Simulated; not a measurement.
# IrAu: one candidate of a structure search

The task: take a trial cell of IrAu to zero force and stress.

Computed with an electronic-structure code (DFT PBE, scalar-relativistic, plane waves, PAW, unless a step's input says otherwise).

### 1 The structure to begin with

The structure is cubic, space group Pm-3m (No. 221). Conventional cell: a = 3.071 Å, b = 3.071 Å, c = 3.071 Å, α = 90.00°, β = 90.00°, γ = 90.00°. Around Ir (site symmetry m-3m) lie 8 Au at 2.66 Å. Au (site symmetry m-3m) has 8 Ir at 2.66 Å as nearest neighbours.

As a file:

```
CELL_PARAMETERS angstrom
3.07059 0.00000 0.00000
0.00000 3.07059 0.00000
0.00000 0.00000 3.07059
ATOMIC_POSITIONS crystal
Ir 0.50000 0.50000 0.50000
Au 0.00000 0.00000 0.00000
```

Recipe of the guess: species swapped into a database cell of SiOs (Pm-3m, No. 221), with Ir on the Si sites and Au on the Os sites. The dimensions are guesses.

### 2 A first look at the guess

Input file input.yaml:

```yaml
crystal:
  lattice:
    - [3.0705943, 0.0, 0.0]
    - [0.0, 3.0705943, 0.0]
    - [0.0, 0.0, 3.0705943]
  atoms:
    - { symbol: Ir, position: [0.5, 0.5, 0.5] }
    - { symbol: Au, position: [0.0, 0.0, 0.0] }
basis:
  ecutwfc: 420
kpoints:
  mp_grid: { grid: [6, 6, 6] }
hamiltonian:
  xc: pbe
scf:
  occupations: { method: gaussian, width: 0.1 }
  lower_state_search: "off"
output:
  forces: true
  stress: true
  eigenvalues: true
```

Started as:

```console
$ dft run input.yaml --threads 1 --pin off --max-ram 2560MiB --backend cpu --events-out ev --progress --plain --runs-dir out
```

Log, shortened:

```text
Warning: RAYON_NUM_THREADS=1 ignored (pool sized by the plan → 1); use --threads N
[...]
Pseudopotentials: kind: paw
Pseudopotential: Ir, paw, valence charge 17, recommended cutoff 420 eV (normal), Ir.paw
Pseudopotential: Au, paw, valence charge 19, recommended cutoff 420 eV (normal), Au.paw
Functional definition: PBE
[...]
Crystal: 2 atoms, lattice volume = 28.951 Å³
Basis set: ecut = 420 eV, 587 PW (Γ), exchange–correlation on 48×48×48 points (8 copies of the dense FFT grid, shifted against one another)
Bands: 22, of which v1, the nominal top of the filled ones, is band 18 counted from 1 (17 counted from 0)
Symmetry: 48 space group operations
Space group: Pm-3m (ITA 221), of the structure as read, at distance tolerance 3.1e-5 Å
k-points: 20 of 216
[...]
SCF iter   1: F=—  HF=-25083.103256 eV  |F-HF|=—  |Δ(HF+E_count)|=         —  Δρ=4.42e-3  dr2=3.09e-3  ethr=1.77e-3  ⟨swp⟩=4.3  Hψ=1658  notcnv=0
[...]
SCF iter   6: F=-25083.104445 eV  HF=-25083.104445 eV  |F-HF|=2.18e-11  |Δ(HF+E_count)|=  7.09e-10  Δρ=5.98e-7  dr2=3.99e-11  ethr=4.20e-11  ⟨swp⟩=2.0  Hψ=1328  notcnv=0
[...]
SCF converged after 6 iterations
Free energy (F): -25083.104445 eV
[...]
E sigma→0 (E₀):  -25083.098853 eV
Entropy (-TS):   -0.011184 eV (-5.592 meV/atom)
Fermi energy:    24.988970 eV
[...]
--- Forces (eV/Å), atoms counted from 1 ---
  atom   1  Ir     0.00000000    -0.00000000     0.00000000
  atom   2  Au    -0.00000000    -0.00000000     0.00000000
[...]
--- Stress (GPa, compression-positive) ---
       32.834715       0.000000       0.000000
        0.000000      32.834715       0.000000
        0.000000       0.000000      32.834715
  P = ⅓ Tr σ = 32.8347 GPa (328.347 kbar)
--- Band table (eV; the first three rows and the last of 20) ---
  k-point 0: bands = ["-81.1898", "-67.0086", "-32.6169", "-32.6169", "-32.6169", "-23.8826", "-23.8826", "-23.8826", "14.0191", "17.2036", "17.2036", "19.9748", "19.9748", "19.9748", "23.3034", "23.3034", "25.4253", "25.4253", "25.4253", "32.3523", "32.3523", "32.3523"]
[...]
```

Run time: 1 s. Hardware: 1 thread of Arm Neoverse V1, shared host; peak memory 0.28 GiB.

Read-out: pressure 32.8 GPa, largest force 0.00 eV/Å, gap on this mesh none (metal). A guess like this is first relaxed loosely on the coarse mesh.

### 3 Coarse relaxation

Edit input.yaml of step 2 so:

```diff
@@ -21 +21,6 @@
   eigenvalues: true
+relax:
+  adjacent_minimum: "off"
+  f_tol: 0.04
+  max_steps: 70
+  cell: { stress_tol: 0.4 }
```

Started as:

```console
$ dft run input.yaml --threads 1 --pin off --max-ram 2560MiB --backend cpu --events-out ev --progress --plain --runs-dir out
```

Log:

```text
Warning: RAYON_NUM_THREADS=1 ignored (pool sized by the plan → 1); use --threads N
Engine: dft, aarch64-unknown-linux-gnu
[... 4 set-up lines as earlier in the session ...]
  parameter kappa = 0.804
  parameter beta = 0.06672455060314922
  exchange = pbe_x(kappa = kappa, mu = beta*pi^2/3)
  correlation = pbe_c(beta = beta)
Crystal: 2 atoms, lattice volume = 28.951 Å³
Basis set: ecut = 420 eV, 587 PW (Γ), exchange–correlation on 48×48×48 points (8 copies of the dense FFT grid, shifted against one another)
Bands: 22, of which v1, the nominal top of the filled ones, is band 18 counted from 1 (17 counted from 0)
[... 2 set-up lines as earlier in the session ...]
k-points: 20 of 216
Non-local potential: Ir, projectors of the file, l = 0: 3, l = 1: 2, l = 2: 2, l = 3: 1
Non-local potential: Au, projectors of the file, l = 0: 3, l = 1: 2, l = 2: 2, l = 3: 1
PAW form: soft (Blöchl's): semilocal exchange-correlation on the pseudo side does not see the compensation charge
PAW one-centre angular grid: Ir, 590 points (default); XC on 64 Gauss nodes
PAW one-centre angular grid: Au, 590 points (default); XC on 64 Gauss nodes
Initial density: superposition of atomic densities (neutral atoms: chi_scale 0, normalization atom), corrected by the library's trained network
Initial wavefunctions: pseudopotential atomic-orbital guess
Functional: x = pbe(κ = 0.804, μ = 0.2195149727645171), c = pbe(β = 0.06672455060314922)
SCF iter   1: F=—  HF=-25083.103256 eV  |F-HF|=—  |Δ(HF+E_count)|=         —  Δρ=4.42e-3  dr2=3.09e-3  ethr=1.77e-3  ⟨swp⟩=4.3  Hψ=1658  notcnv=0
preconditioner: auto → none  [insulator: Δε(μ)=0.207 eV  Ē_g=9.947 eV  σ=0.100 eV  W_gap=0.64  n_scr=6 (ndim 8)  ℏωp=30.9 eV  f_vac=0.000  D(μ)=2.24/eV (n_scr^D=26)  ε∞_Penn≈10.6]
SCF iter   2: F=—  HF=-25083.104145 eV  |F-HF|=—  |Δ(HF+E_count)|=   8.89e-4  Δρ=1.96e-3  dr2=3.65e-4  ethr=8.60e-6  ⟨swp⟩=2.1  Hψ=795  notcnv=0
SCF iter   3: F=—  HF=-25083.104418 eV  |F-HF|=—  |Δ(HF+E_count)|=   2.73e-4  Δρ=5.55e-4  dr2=2.29e-5  ethr=1.01e-6  ⟨swp⟩=2.2  Hψ=603  notcnv=0
SCF iter   4: F=—  HF=-25083.104445 eV  |F-HF|=—  |Δ(HF+E_count)|=   2.65e-5  Δρ=6.39e-5  dr2=2.75e-7  ethr=6.36e-8  ⟨swp⟩=2.0  Hψ=624  notcnv=0
iter 5 did not close the SCF: its close was put off for the readings that it lacked (scf_convergence_deferred on its scf_iter line)
SCF iter   5: F=-25083.104445 eV  HF=-25083.104445 eV  |F-HF|=9.82e-9  |Δ(HF+E_count)|=   4.67e-7  Δρ=8.35e-6  dr2=1.51e-8  ethr=7.65e-10  ⟨swp⟩=2.0  Hψ=630  notcnv=0
SCF iter   6: F=-25083.104445 eV  HF=-25083.104445 eV  |F-HF|=2.18e-11  |Δ(HF+E_count)|=  7.09e-10  Δρ=5.98e-7  dr2=3.99e-11  ethr=4.20e-11  ⟨swp⟩=2.0  Hψ=1328  notcnv=0
SCF 1 converged in 6 iterations: F = -25083.104445 eV  dr2 = 3.99e-11
relax step   1: F+E_penalty+E_count = -25083.10444528 eV  Δ(F+E_penalty+E_count) = +0.000e0 eV  max|allowed force component| = 6.403e-29 eV/Å  Δτ_max = 0.0000 Å  P = +32.835 GPa  Ω = 28.951 Å³  (6 SCF iters, dr2 threshold 1.00e-7 eV, accepted)
Crystal: 2 atoms, lattice volume = 33.395 Å³
Basis set: ecut = 420 eV, 619 PW (Γ), exchange–correlation on 48×48×48 points (8 copies of the dense FFT grid, shifted against one another)
Initial density: handed on by an earlier stage of this run
Initial wavefunctions: those handed on with the density
iter 1 solved again at ethr=1.29e-3 eV; its pass at ethr=3.10e-3 eV (dr2=4.63e-1 eV) is discarded
SCF iter   1: F=—  HF=-25083.470263 eV  |F-HF|=—  |Δ(HF+E_count)|=         —  Δρ=2.68e-2  dr2=4.66e-1  ethr=1.29e-3  ⟨swp⟩=1.0  Hψ=2231  notcnv=0
preconditioner: auto → Kerker (q_TF=auto, 2.763 Å⁻¹)  [metal: Δε(μ)=0.090 eV  Ē_g=8.684 eV  σ=0.100 eV  W_gap=0.42  n_scr=18 (ndim 8)  ℏωp=28.7 eV  f_vac=0.000  D(μ)=2.81/eV (n_scr^D=26)]
SCF iter   2: F=—  HF=-25083.385080 eV  |F-HF|=—  |Δ(HF+E_count)|=   8.52e-2  Δρ=8.64e-3  dr2=2.49e-2  ethr=1.29e-3  ⟨swp⟩=2.2  Hψ=609  notcnv=0
SCF iter   3: F=—  HF=-25083.380228 eV  |F-HF|=—  |Δ(HF+E_count)|=   4.85e-3  Δρ=5.04e-3  dr2=6.63e-3  ethr=6.93e-5  ⟨swp⟩=1.0  Hψ=600  notcnv=0
SCF iter   4: F=—  HF=-25083.378622 eV  |F-HF|=—  |Δ(HF+E_count)|=   1.61e-3  Δρ=6.66e-4  dr2=9.95e-5  ethr=1.84e-5  ⟨swp⟩=2.0  Hψ=758  notcnv=0
SCF iter   5: F=—  HF=-25083.378600 eV  |F-HF|=—  |Δ(HF+E_count)|=   2.23e-5  Δρ=1.77e-4  dr2=8.62e-6  ethr=2.76e-7  ⟨swp⟩=1.6  Hψ=542  notcnv=0
SCF iter   6: F=—  HF=-25083.378600 eV  |F-HF|=—  |Δ(HF+E_count)|=   2.91e-7  Δρ=3.77e-5  dr2=3.26e-7  ethr=2.39e-8  ⟨swp⟩=2.0  Hψ=523  notcnv=0
SCF iter   7: F=-25083.378600 eV  HF=-25083.378600 eV  |F-HF|=9.02e-10  |Δ(HF+E_count)|=   7.37e-8  Δρ=6.70e-6  dr2=1.01e-8  ethr=5.56e-10  ⟨swp⟩=5.0  Hψ=1678  notcnv=0
SCF 2 converged in 7 iterations: F = -25083.378600 eV  dr2 = 1.01e-8
relax step   2: F+E_penalty+E_count = -25083.37860039 eV  Δ(F+E_penalty+E_count) = -2.742e-1 eV  max|allowed force component| = 4.536e-30 eV/Å  Δτ_max = 0.0000 Å  P = -6.976 GPa  Ω = 33.395 Å³  energy of the carried Pulay correction = -2.296e-3 eV  (7 SCF iters, dr2 threshold 2.00e-7 eV, accepted)
Crystal: 2 atoms, lattice volume = 32.521 Å³
iter 1 solved again at ethr=3.70e-5 eV; its pass at ethr=3.10e-3 eV (dr2=1.33e-2 eV) is discarded
SCF iter   1: F=—  HF=-25083.406067 eV  |F-HF|=—  |Δ(HF+E_count)|=         —  Δρ=4.77e-3  dr2=1.30e-2  ethr=3.70e-5  ⟨swp⟩=1.0  Hψ=2127  notcnv=0
preconditioner: auto → none  [insulator: Δε(μ)=0.140 eV  Ē_g=8.769 eV  σ=0.100 eV  W_gap=0.60  n_scr=6 (ndim 8)  ℏωp=29.1 eV  f_vac=0.000  D(μ)=2.82/eV (n_scr^D=32)  ε∞_Penn≈12.0]
SCF iter   2: F=—  HF=-25083.403692 eV  |F-HF|=—  |Δ(HF+E_count)|=   2.37e-3  Δρ=1.42e-3  dr2=1.06e-3  ethr=3.61e-5  ⟨swp⟩=1.4  Hψ=449  notcnv=0
SCF iter   3: F=—  HF=-25083.403460 eV  |F-HF|=—  |Δ(HF+E_count)|=   2.32e-4  Δρ=3.25e-4  dr2=3.88e-5  ethr=2.94e-6  ⟨swp⟩=1.4  Hψ=455  notcnv=0
SCF iter   4: F=—  HF=-25083.403463 eV  |F-HF|=—  |Δ(HF+E_count)|=   2.32e-6  Δρ=5.96e-5  dr2=3.04e-7  ethr=1.08e-7  ⟨swp⟩=2.4  Hψ=678  notcnv=0
iter 5 did not close the SCF: its close was put off for the readings that it lacked (scf_convergence_deferred on its scf_iter line)
SCF iter   5: F=-25083.403463 eV  HF=-25083.403463 eV  |F-HF|=2.19e-9  |Δ(HF+E_count)|=   6.62e-8  Δρ=1.10e-5  dr2=1.37e-8  ethr=8.44e-10  ⟨swp⟩=2.2  Hψ=775  notcnv=0
SCF iter   6: F=-25083.403463 eV  HF=-25083.403463 eV  |F-HF|=4.37e-11  |Δ(HF+E_count)|=   2.48e-9  Δρ=9.68e-7  dr2=8.52e-11  ethr=3.80e-11  ⟨swp⟩=1.4  Hψ=1331  notcnv=0
SCF 3 converged in 6 iterations: F = -25083.403463 eV  dr2 = 8.52e-11
relax step   3: F+E_penalty+E_count = -25083.40346265 eV  Δ(F+E_penalty+E_count) = -2.486e-2 eV  max|allowed force component| = 2.183e-29 eV/Å  Δτ_max = 0.0000 Å  P = -1.793 GPa  Ω = 32.521 Å³  energy of the carried Pulay correction = -1.870e-3 eV  (6 SCF iters, dr2 threshold 2.00e-7 eV, accepted)
Crystal: 2 atoms, lattice volume = 32.229 Å³
iter 1 solved again at ethr=4.09e-6 eV; its pass at ethr=3.10e-3 eV (dr2=1.47e-3 eV) is discarded
SCF iter   1: F=—  HF=-25083.405406 eV  |F-HF|=—  |Δ(HF+E_count)|=         —  Δρ=1.65e-3  dr2=1.62e-3  ethr=4.09e-6  ⟨swp⟩=2.5  Hψ=2010  notcnv=0
preconditioner: auto → none  [insulator: Δε(μ)=0.178 eV  Ē_g=8.867 eV  σ=0.100 eV  W_gap=0.66  n_scr=6 (ndim 8)  ℏωp=29.3 eV  f_vac=0.000  D(μ)=2.73/eV (n_scr^D=26)  ε∞_Penn≈11.9]
SCF iter   2: F=—  HF=-25083.405127 eV  |F-HF|=—  |Δ(HF+E_count)|=   2.79e-4  Δρ=4.95e-4  dr2=1.35e-4  ethr=4.09e-6  ⟨swp⟩=1.2  Hψ=447  notcnv=0
SCF iter   3: F=—  HF=-25083.405080 eV  |F-HF|=—  |Δ(HF+E_count)|=   4.66e-5  Δρ=1.09e-4  dr2=5.19e-6  ethr=3.75e-7  ⟨swp⟩=1.4  Hψ=454  notcnv=0
iter 4 did not close the SCF: its close was put off for the readings that it lacked (scf_convergence_deferred on its scf_iter line)
SCF iter   4: F=-25083.405079 eV  HF=-25083.405079 eV  |F-HF|=1.56e-8  |Δ(HF+E_count)|=   1.06e-6  Δρ=2.48e-5  dr2=6.06e-8  ethr=1.44e-8  ⟨swp⟩=2.3  Hψ=643  notcnv=0
iter 5 did not close the SCF: its close was put off for the readings that it lacked (scf_convergence_deferred on its scf_iter line)
SCF iter   5: F=-25083.405079 eV  HF=-25083.405079 eV  |F-HF|=3.60e-10  |Δ(HF+E_count)|=  7.93e-10  Δρ=4.74e-6  dr2=2.25e-9  ethr=1.68e-10  ⟨swp⟩=2.0  Hψ=752  notcnv=0
SCF iter   6: F=-25083.405079 eV  HF=-25083.405079 eV  |F-HF|=3.64e-12  |Δ(HF+E_count)|=  4.15e-10  Δρ=3.18e-7  dr2=9.70e-12  ethr=6.25e-12  ⟨swp⟩=1.3  Hψ=1234  notcnv=0
SCF 4 converged in 6 iterations: F = -25083.405079 eV  dr2 = 9.70e-12
relax step   4: F+E_penalty+E_count = -25083.40507929 eV  Δ(F+E_penalty+E_count) = -1.617e-3 eV  max|allowed force component| = 5.062e-30 eV/Å  Δτ_max = 0.0000 Å  P = +0.199 GPa  Ω = 32.229 Å³  energy of the carried Pulay correction = -1.725e-3 eV  (6 SCF iters, dr2 threshold 2.00e-7 eV, accepted)
Initial wavefunctions: pseudopotential atomic-orbital guess (no wavefunctions were taken with the density)
iter 1 solved again at ethr=2.55e-8 eV; its pass at ethr=3.10e-3 eV (dr2=9.17e-6 eV) is discarded
SCF iter   1: F=—  HF=-25083.405666 eV  |F-HF|=—  |Δ(HF+E_count)|=         —  Δρ=9.02e-4  dr2=7.98e-6  ethr=2.55e-8  ⟨swp⟩=3.0  Hψ=2842  notcnv=0
preconditioner: auto → none  [insulator: Δε(μ)=0.184 eV  Ē_g=8.874 eV  σ=0.100 eV  W_gap=0.67  n_scr=6 (ndim 8)  ℏωp=29.3 eV  f_vac=0.000  D(μ)=2.75/eV (n_scr^D=26)  ε∞_Penn≈11.9]
SCF iter   2: F=—  HF=-25083.406106 eV  |F-HF|=—  |Δ(HF+E_count)|=   4.40e-4  Δρ=4.49e-4  dr2=1.86e-6  ethr=2.22e-8  ⟨swp⟩=1.0  Hψ=440  notcnv=0
SCF iter   3: F=—  HF=-25083.406253 eV  |F-HF|=—  |Δ(HF+E_count)|=   1.47e-4  Δρ=2.33e-5  dr2=3.21e-8  ethr=5.17e-9  ⟨swp⟩=2.0  Hψ=776  notcnv=0
iter 4 did not close the SCF: its close was put off for the readings that it lacked (scf_convergence_deferred on its scf_iter line)
SCF iter   4: F=-25083.406253 eV  HF=-25083.406253 eV  |F-HF|=9.75e-9  |Δ(HF+E_count)|=   3.12e-7  Δρ=4.43e-6  dr2=7.64e-10  ethr=8.90e-11  ⟨swp⟩=2.1  Hψ=718  notcnv=0
iter 5 did not close the SCF: its close was put off for the readings that it lacked (scf_convergence_deferred on its scf_iter line)
SCF iter   5: F=-25083.406253 eV  HF=-25083.406253 eV  |F-HF|=2.91e-11  |Δ(HF+E_count)|=   9.86e-9  Δρ=3.84e-7  dr2=2.23e-11  ethr=2.12e-12  ⟨swp⟩=2.8  Hψ=793  notcnv=0
SCF iter   6: F=-25083.406253 eV  HF=-25083.406253 eV  |F-HF|=7.28e-12  |Δ(HF+E_count)|=  4.37e-11  Δρ=4.84e-8  dr2=2.99e-13  ethr=1.00e-12  ⟨swp⟩=2.0  Hψ=1212  notcnv=0
SCF 5 converged in 6 iterations: F = -25083.406253 eV  dr2 = 2.99e-13
relax step   5: F+E_penalty+E_count = -25083.40625349 eV  Δ(F+E_penalty+E_count) = -1.174e-3 eV  max|allowed force component| = 2.169e-30 eV/Å  Δτ_max = 0.0000 Å  P = +0.167 GPa  Ω = 32.229 Å³  stress off target by 1.67e-1 GPa  SCF on the basis re-selected at this cell (its energy is not comparable with the rows above)  (6 SCF iters)
basis re-selected at this cell: Δ(F+E_penalty+E_count) = -1.174e-3 eV, ΔP = -0.031 GPa vs the last step (what re-selecting the basis moved, of the pressure what is left beyond the Pulay correction that the steps carried, after the strain that the cell walked since its last selection, with what the two solves' SCF thresholds leave and, on support functions, any second-order correction that the steps lacked; it is no measure of the basis error at this ecutwfc). This SCF's stress stands 1.67e-1 GPa from its target on what of the cell is left free (relax.cell.stress_tol is 4.00e-1 GPa) and its largest allowed force component is 2.17e-30 eV/Å (relax.f_tol is 4.00e-2 eV/Å): within both
SCF converged after 6 iterations
Free energy (F): -25083.406253 eV
Harris-Foulkes:  -25083.406253 eV  (|F-HF|=7.28e-12)
Internal energy: -25083.392532 eV  (E = F + TS)
E sigma→0 (E₀):  -25083.399393 eV
Entropy (-TS):   -0.013722 eV (-6.861 meV/atom)
Fermi energy:    21.706788 eV
--- Per-component energies (eV) ---
  E_band       = -322.342243
  E_kinetic    = 1226.707371
  E_local      = -2845.304615  (includes V_loc(G=0)·N_el)
  E_nonlocal   = 145.733218
  E_hartree    = 1158.430038
  E_xc         = -495.388197
  E_vxc        = -574.547241  (∫ρ·V_xc dr)
  E_paw        = -18929.075745  (= ΣΔE_a)
  E_vpaw       = -591.792526  (= ΣTr[D̂ρ^β])
  E_aug_tail   = 0.001473  (compensation charges beyond the density's cutoff)
  E_ewald      = -5344.496076
  E_smearing   = -0.013722  (= −TS)
  E_closure    = -0.000000  (closes the sum)
  Σ components = -25083.406253   (vs F -25083.406253, Δ=0.00e0)
--- Forces (eV/Å), atoms counted from 1 ---
  atom   1  Ir    -0.00000000    -0.00000000    -0.00000000
  atom   2  Au     0.00000000    -0.00000000     0.00000000
  max |Σ_I F_I| component: 6.18e-30 eV/Å
--- Stress (GPa, compression-positive) ---
        0.167470      -0.000000      -0.000000
       -0.000000       0.167470      -0.000000
       -0.000000      -0.000000       0.167470
  P = ⅓ Tr σ = 0.1675 GPa (1.675 kbar)
--- Band table (eV; the first three rows and the last of 20) ---
  k-point 0: bands = ["-84.0126", "-70.0582", "-35.4219", "-35.4219", "-35.4219", "-26.9106", "-26.9106", "-26.9106", "11.9091", "15.0600", "15.0600", "17.3370", "17.3370", "17.3370", "20.2654", "20.2654", "22.0490", "22.0490", "22.0490", "28.8499", "28.8499", "28.8499"]
  k-point 1: bands = ["-84.0123", "-70.0577", "-35.4303", "-35.4209", "-35.4209", "-26.9300", "-26.9101", "-26.9101", "12.4595", "15.2937", "15.3927", "17.3172", "17.3172", "17.4998", "19.8732", "20.4109", "21.2636", "21.2636", "21.7823", "26.3464", "30.3267", "30.3267"]
  k-point 2: bands = ["-84.0119", "-70.0567", "-35.4469", "-35.4188", "-35.4188", "-26.9687", "-26.9091", "-26.9091", "13.9413", "15.9148", "16.0307", "17.3203", "17.3203", "17.8947", "18.9460", "20.0648", "20.0648", "20.4780", "21.1854", "23.3146", "33.5759", "33.5759"]
  k-point 19: bands = ["-84.0101", "-70.0521", "-35.4496", "-35.4496", "-35.4496", "-26.9744", "-26.9744", "-26.9744", "16.2239", "16.2239", "16.2239", "17.6892", "17.6892", "17.6892", "19.0488", "19.0488", "21.9823", "21.9823", "24.9837", "26.8621", "30.0153", "30.0153"]
--- Relaxed structure (4 steps of the walk, 4 accepted, 1 SCFs on fresh bases) ---
  F+E_penalty+E_count = -25083.40625349 eV   max|allowed force component| = 2.169e-30 eV/Å   (the final SCF, on the basis selected at the relaxed cell)
  cell:  # Å, volume = 32.2290 Å³
    - [3.1823576639036015, 2.1586464793340266e-33, 2.4395112628904986e-33]
    - [2.1586464793340266e-33, 3.1823576639036015, -2.5679065925163143e-34]
    - [2.6963019221421302e-33, -2.5679065925163143e-34, 3.1823576639036015]
  atoms:
    - { symbol: Ir, position: [0.5, 0.5, 0.5] }
    - { symbol: Au, position: [1.2413676232839952e-35, -1.3067027613536973e-35, -3.9201082840579424e-36] }
```

Run time: 5.3 s. Hardware: 1 thread of Arm Neoverse V1, shared host; peak memory 0.29 GiB.

Step by step:

```
step  E - E(step 1) (eV/cell)  largest force component (eV/Å)  pressure (GPa)  volume (Å³)
   1                   0.0000                          0.0000           32.83        28.95
   2                  -0.2742                          0.0000           -6.98        33.40
   3                  -0.2990                          0.0000           -1.79        32.52
   4                  -0.3006                          0.0000            0.20        32.23
   5                  -0.3018                          0.0000            0.17        32.23
```

Step 1 is the start. Step 5 repeats the geometry before it on a plane-wave basis chosen anew for that cell, so its energy need not be comparable with the rows above.

|  | before | after | change |
| --- | --- | --- | --- |
| a (Å) | 3.071 | 3.182 | +3.6 % |
| b (Å) | 3.071 | 3.182 | +3.6 % |
| c (Å) | 3.071 | 3.182 | +3.6 % |
| volume (Å³/atom) | 14.48 | 16.11 | +11.3 % |
| shortest distance (Å) | 2.659 | 2.756 | +3.6 % |
| space group (0.01 Å) | Pm-3m | Pm-3m | same |

Forces and stress were held to the start's 48 operations: a distortion of lower symmetry was not tested.

### 4 Spin check on a coarse mesh

Input file input.yaml:

```yaml
crystal:
  lattice:
    - [3.1823576639, 0.0, 0.0]
    - [0.0, 3.1823576639, 0.0]
    - [0.0, 0.0, 3.1823576639]
  atoms:
    - { symbol: Ir, position: [0.5, 0.5, 0.5], spin: 1.0 }
    - { symbol: Au, position: [0.0, 0.0, 0.0] }
basis:
  ecutwfc: 420
kpoints:
  mp_grid: { grid: [6, 6, 6] }
hamiltonian:
  xc: pbe
scf:
  occupations: { method: gaussian, width: 0.1 }
  lower_state_search: "off"
output:
  forces: true
  stress: true
  eigenvalues: true
  populations: true
magnetization:
  spin_polarized: true
```

Started as:

```console
$ dft run input.yaml --threads 1 --pin off --max-ram 2560MiB --backend cpu --events-out ev --progress --plain --runs-dir out
```

Log, shortened:

```text
[...]
SCF converged after 21 iterations
Magnetization: -0.0000 μB (18.0000 up, 18.0000 down)
Absolute magnetization: 0.0000 μB (∫|ρ↑−ρ↓|, with the PAW one-centre terms)
Spin contamination: 0.0000 ħ² per cell (⟨S²⟩ above its minimum at these occupations)
Per-site moments (μB) at R_I (Å): [(-1.6870964807894777e-5, 1.1368510646070191), (-1.196105952307236e-6, 1.1368510646070191)]
Free energy (F): -25083.406253 eV
[...]
E sigma→0 (E₀):  -25083.399393 eV
Entropy (-TS):   -0.013722 eV (-6.861 meV/atom)
Fermi energy:    21.706788 eV
[...]
--- Forces (eV/Å), atoms counted from 1 ---
  atom   1  Ir     0.00000000    -0.00000000    -0.00000000
  atom   2  Au    -0.00000000    -0.00000000     0.00000000
[...]
--- Stress (GPa, compression-positive) ---
        0.167473      -0.000000       0.000000
       -0.000000       0.167473       0.000000
        0.000000       0.000000       0.167473
  P = ⅓ Tr σ = 0.1675 GPa (1.675 kbar)
--- Band table (eV; the first three rows and the last of 40) ---
  k-point 0 ↑: bands = ["-84.0126", "-70.0582", "-35.4219", "-35.4219", "-35.4219", "-26.9106", "-26.9106", "-26.9106", "11.9091", "15.0600", "15.0600", "17.3370", "17.3370", "17.3370", "20.2654", "20.2654", "22.0490", "22.0490", "22.0490", "28.8499", "28.8499", "28.8499", "33.6943"]
[...]
--- Löwdin populations: 2 sites ---
  site symbol       q [e]    m [muB]
     0     Ir     16.9518    -0.0000
     1     Au     18.6294    -0.0000
  spilling = 0.011633 (of n_electrons = 36.000000)
```

It took 4.7 s on 1 thread of Arm Neoverse V1, shared host; peak memory 0.29 GiB.

By site:

| atom | Löwdin electrons |
| --- | --- |
| Ir1 | 16.95 |
| Au2 | 18.63 |

The Löwdin counts miss 0.42 of the 36 electrons, which the atomic orbitals do not span, so they are no charges.

The same cell is solved with trial moments on Ir. The largest site moment that stays is 0.00 μB and the cell's total 0.00 μB. The workflow keeps spin only above 0.25 μB on a site, so the next run goes without spin.

[end of part 1 of 2]
